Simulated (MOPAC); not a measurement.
# PM6-DH2 run of C10H8 (azulene)

Wanted: a structure relaxation of C10H8 (azulene). 

The calculation is run with MOPAC 23.2.5.

3 further runs of the same task are left out: 2 that didn't finish, 1 set aside as unsound or not needed.

**What was measured.**

From CRC Handbook of Chemistry and Physics, for the gas at 298.15 K: heat of formation 69.1 kcal/mol.

The runs below are set against these values where they give the same quantity.

**1. Starting point**

C10H8: 18 atoms, total charge 0, spin state singlet. As SMILES, `c1ccc2cccc-2cc1`. All atoms were displaced at random from a relaxed shape. The run starts from this shape.

Some bond lengths: C1–C2 1.373 Å, C2–C3 1.382 Å, C3–C4 1.379 Å, C4–C5 1.416 Å, C5–C6 1.384 Å, C6–C7 1.380 Å, C4–C8 1.495 Å, C7–C8 1.391 Å, C8–C9 1.361 Å, C1–C10 1.390 Å, C9–C10 1.413 Å, C1–H11 1.090 Å, C2–H12 1.098 Å, C3–H13 1.077 Å, C5–H14 1.075 Å, C6–H15 1.078 Å. Some angles: C1–C2–C3 128.9°, C2–C1–C10 131.4°, C2–C3–C4 127.9°, C3–C4–C5 127.0°, C3–C4–C8 128.2°, C5–C4–C8 104.7°, C4–C5–C6 109.5°, C5–C6–C7 109.6°, C6–C7–C8 109.4°, C4–C8–C7 106.9°.

**2. A geometry optimisation at PM6-DH2**

c10h8.mop reads:

```
PM6-DH2 CYCLES=300 GRADIENTS GNORM=0.02 EF DISP CHARGE=0 PRECISE THREADS=1 AUX(PRECISION=6)
C10H8 optimise
c1ccc2cccc-2cc1
C      1.386903    -1.890371     0.597562
C      1.804358    -1.207326    -0.518085
C      1.248875    -0.089632    -1.110467
C      0.127016     0.608453    -0.716668
C     -0.430636     1.749094    -1.342455
C     -1.570599     2.137839    -0.660834
C     -1.782211     1.290355     0.407907
C     -0.791164     0.314725     0.425842
C     -0.688687    -0.692788     1.334569
C      0.288544    -1.708420     1.429139
H      1.990908    -2.763183     0.846515
H      2.718945    -1.593043    -0.988451
H      1.764218     0.305944    -1.969371
H     -0.008383     2.238538    -2.200804
H     -2.144931     3.003613    -0.949044
H     -2.593654     1.366332     1.098485
H     -1.466334    -0.716628     2.094013
H      0.148613    -2.407590     2.225975
```

Command:

```bash
$ mopac c10h8.mop
```

c10h8.out:

```text
MOPAC v23.2.5
PM6-DH2 CALCULATION RESULTS
[...]
 *  GNORM      - EXIT WHEN GRADIENT NORM DROPS BELOW 0.020
[...]
           Empirical Formula: C10 H8  =    18 atoms
      MOLECULAR POINT GROUP   :   C2v
[...]
 CYCLE:     1 TIME:   0.016 TIME LEFT:  2.00D  GRAD.:   107.084 HEAT:  80.44623
[...]
 CYCLE:    45 TIME:   0.008 TIME LEFT:  2.00D  GRAD.:     0.018 HEAT:  73.99655
[...]
     SCF FIELD WAS ACHIEVED
[...]
                              SUM =         73.99655 KCAL/MOL = FINAL HEAT OF FORMATION
          TOTAL ENERGY            =      -1330.86688 EV
          ELECTRONIC ENERGY       =      -6799.75595 EV
          CORE-CORE REPULSION     =       5468.88906 EV
          COSMO AREA              =        167.44 SQUARE ANGSTROMS
          COSMO VOLUME            =        167.34 CUBIC ANGSTROMS
          GRADIENT NORM           =          0.01811          =       0.00427 PER ATOM
          IONIZATION POTENTIAL    =          8.337032 EV
          HOMO LUMO ENERGIES (EV) =         -8.337 -0.829
          NO. OF FILLED LEVELS    =         24
          MOLECULAR WEIGHT        =        128.1732         POINT GROUP:  C2v
[...]
                             CARTESIAN COORDINATES
   1    C        1.378215656    -1.933221953     0.618396780
   2    C        1.823839588    -1.197857190    -0.535365543
   3    C        1.282571584    -0.101271345    -1.115478584
   4    C        0.108225154     0.622921419    -0.725878944
   5    C       -0.400222473     1.736251859    -1.353994246
   6    C       -1.601079934     2.169775027    -0.648920088
   7    C       -1.834356041     1.334205521     0.404504835
   8    C       -0.780156022     0.305735980     0.431006935
   9    C       -0.692252323    -0.690325917     1.339820638
  10    C        0.306606585    -1.720398585     1.420410840
  11    H        2.021986459    -2.791845110     0.864212915
  12    H        2.737194130    -1.607601127    -0.991136583
  13    H        1.786893347     0.310901370    -2.002927031
[...]
              NET ATOMIC CHARGES AND DIPOLE CONTRIBUTIONS
  ATOM NO.   TYPE          CHARGE      No. of ELECS.   s-Pop       p-Pop
    1          C          -0.102188        4.1022     1.10602     2.99616
    2          C          -0.159583        4.1596     1.10349     3.05610
    3          C          -0.117394        4.1174     1.10652     3.01088
    4          C           0.021340        3.9787     1.09132     2.88734
    5          C          -0.251245        4.2512     1.11275     3.13849
    6          C          -0.084845        4.0848     1.11168     2.97316
    7          C          -0.244619        4.2446     1.11329     3.13133
    8          C           0.025137        3.9749     1.09906     2.87580
    9          C          -0.110334        4.1103     1.10932     3.00102
   10          C          -0.162727        4.1627     1.10374     3.05899
   11          H           0.140739        0.8593     0.85926
   12          H           0.145683        0.8543     0.85432
[...]
 DIPOLE           X         Y         Z       TOTAL
 POINT-CHG.     0.693    -1.081     0.421     1.351
 HYBRID         0.015    -0.048     0.034     0.061
 SUM            0.708    -1.129     0.455     1.408
[...]
 * JOB ENDED NORMALLY *
[...]
```

It took 0.28 s on 1 thread of Arm Neoverse V1, shared host.

The path in brief:

```tsv
step	energy from the first frame kept (eV)	largest force (eV/Å)
0	0.0000	2.0082
2	-0.1351	1.7606
4	-0.2600	0.6554
6	-0.2692	0.4367
8	-0.2716	0.5670
10	-0.2765	0.3558
12	-0.2785	0.0744
14	-0.2791	0.0896
16	-0.2795	0.0540
18	-0.2796	0.0471
20	-0.2796	0.0275
22	-0.2797	0.0060
24	-0.2797	0.0038
26	-0.2797	0.0037
28	-0.2797	0.0022
30	-0.2797	0.0018
32	-0.2797	0.0025
34	-0.2797	0.0012
36	-0.2797	0.0018
38	-0.2797	0.0020
40	-0.2797	0.0008
42	-0.2797	0.0004
44	-0.2797	0.0004
```

After the run. Some bond lengths: C1–C2 1.439 Å, C2–C3 1.354 Å, C3–C4 1.434 Å, C4–C5 1.376 Å, C5–C6 1.458 Å, C6–C7 1.365 Å, C4–C8 1.493 Å, C7–C8 1.473 Å, C8–C9 1.351 Å, C1–C10 1.355 Å, C9–C10 1.437 Å, C1–H11 1.101 Å, C2–H12 1.100 Å, C3–H13 1.101 Å, C5–H14 1.072 Å, C6–H15 1.076 Å. Some angles: C1–C2–C3 129.3°, C2–C1–C10 129.7°, C2–C3–C4 128.3°, C3–C4–C5 126.0°, C3–C4–C8 126.2°, C5–C4–C8 107.8°, C4–C5–C6 108.9°, C5–C6–C7 109.4°, C6–C7–C8 108.6°, C4–C8–C7 105.3°.

**3. Summary of results**

At PM6-DH2:

| quantity | value |
| --- | --- |
| total energy at the end | -48.90846 Eh |
| dipole moment | 1.41 D |
| HOMO energy | -8.34 eV |
| LUMO energy | -0.83 eV |
| HOMO–LUMO gap | 7.51 eV |
| dispersion energy | -9.22 kJ/mol |
| heat of formation | 74.0 kcal/mol |

At the final geometry: Some bond lengths: C1–C2 1.439 Å, C2–C3 1.354 Å, C3–C4 1.434 Å, C4–C5 1.376 Å, C5–C6 1.458 Å, C6–C7 1.365 Å, C4–C8 1.493 Å, C7–C8 1.473 Å, C8–C9 1.351 Å, C1–C10 1.355 Å, C9–C10 1.437 Å, C1–H11 1.101 Å, C2–H12 1.100 Å, C3–H13 1.101 Å, C5–H14 1.072 Å, C6–H15 1.076 Å. Some angles: C1–C2–C3 129.3°, C2–C1–C10 129.7°, C2–C3–C4 128.3°, C3–C4–C5 126.0°, C3–C4–C8 126.2°, C5–C4–C8 107.8°, C4–C5–C6 108.9°, C5–C6–C7 109.4°, C6–C7–C8 108.6°, C4–C8–C7 105.3°. The optimisation took 44 steps and changed the energy by -0.280 eV. The measured heat of formation at 298 K is 69.1 kcal/mol (CRC Handbook of Chemistry and Physics); the method is off by +4.9 kcal/mol.
